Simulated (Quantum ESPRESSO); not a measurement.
Write an ASE script for Quantum ESPRESSO 7.5 that does the following.

```
Task                : single point
Functional          : PBE
Potentials or basis : SSSP 1.3 efficiency PBE
Cutoff              : 748 eV
Density cutoff      : 5987 eV
k mesh              : 10 × 10 × 12
Occupations         : fermi-dirac, width 0.05 eV
Spin                : no spin polarisation
Mixing beta         : 0.5
Most SCF iterations : 120
SCF threshold       : 4e-10 Ry
```

LiO:

```
O Li
1.0
     2.67161    0.00000    0.00000
     0.00000    2.67161    0.00000
     0.00000    0.00000    2.13188
O Li
1 1
Cartesian
  1.3358 1.3358 1.0659
  0.0000 0.0000 0.0000
```

The cell comes from a database or a generator and needn't be the stable form of this composition.

These files were run (other wordings do the same):

run.py

```python
import numpy as np
from ase.calculators.espresso import Espresso, EspressoProfile
from ase import Atoms

atoms = Atoms(['O', 'Li'],
              cell=[[2.671606, 0.0, 0.0], [0.0, 2.671606, 0.0], [0.0, 0.0, 2.131882]],
              scaled_positions=[[0.5, 0.5, 0.5], [0.0, 0.0, 0.0]],
              pbc=True)

input_data = {
    'control': {'calculation': 'scf', 'prefix': 'pwscf', 'outdir': './tmp', 'tprnfor': True, 'tstress': True, 'disk_io': 'nowf'},
    'system': {'ecutwfc': 55.0, 'ecutrho': 440.0, 'nbnd': 10, 'occupations': 'smearing', 'smearing': 'fd', 'degauss': 0.00367493},
    'electrons': {'conv_thr': 4e-10, 'electron_maxstep': 120, 'mixing_beta': 0.5},
}
pseudopotentials = {'Li': 'li_pbe_v1.4.uspp.F.UPF', 'O': 'O.pbe-n-kjpaw_psl.0.1.UPF'}
profile = EspressoProfile(command='pw.x', pseudo_dir='pseudo')
dft = Espresso(profile=profile, input_data=input_data, pseudopotentials=pseudopotentials, kpts=(10, 10, 12), koffset=(0, 0, 0))
atoms.calc = dft

print(f'energy {atoms.get_potential_energy():.8f} eV')
print('forces (eV/A)')
print(np.round(atoms.get_forces(), 6))
print('stress (eV/A^3, Voigt)')
print(np.round(atoms.get_stress(), 8))
print(f'Fermi level {dft.get_fermi_level():.4f} eV')
```

Potentials or basis: SSSP 1.3 efficiency PBE.

Launch:

```console
$ OMP_NUM_THREADS=1 python run.py
```

It gave:

The pressure is -1.7 GPa and the band gap on the k mesh is none (metal or under the smearing width).

Caveat: an odd number of electrons without spin polarisation forces a metal; a magnetic or distorted state may lie lower.

It took 7.7 s on 1 thread of AMD EPYC 9R14 (Zen 4), with other jobs on the host, peak memory 0.08 GiB.
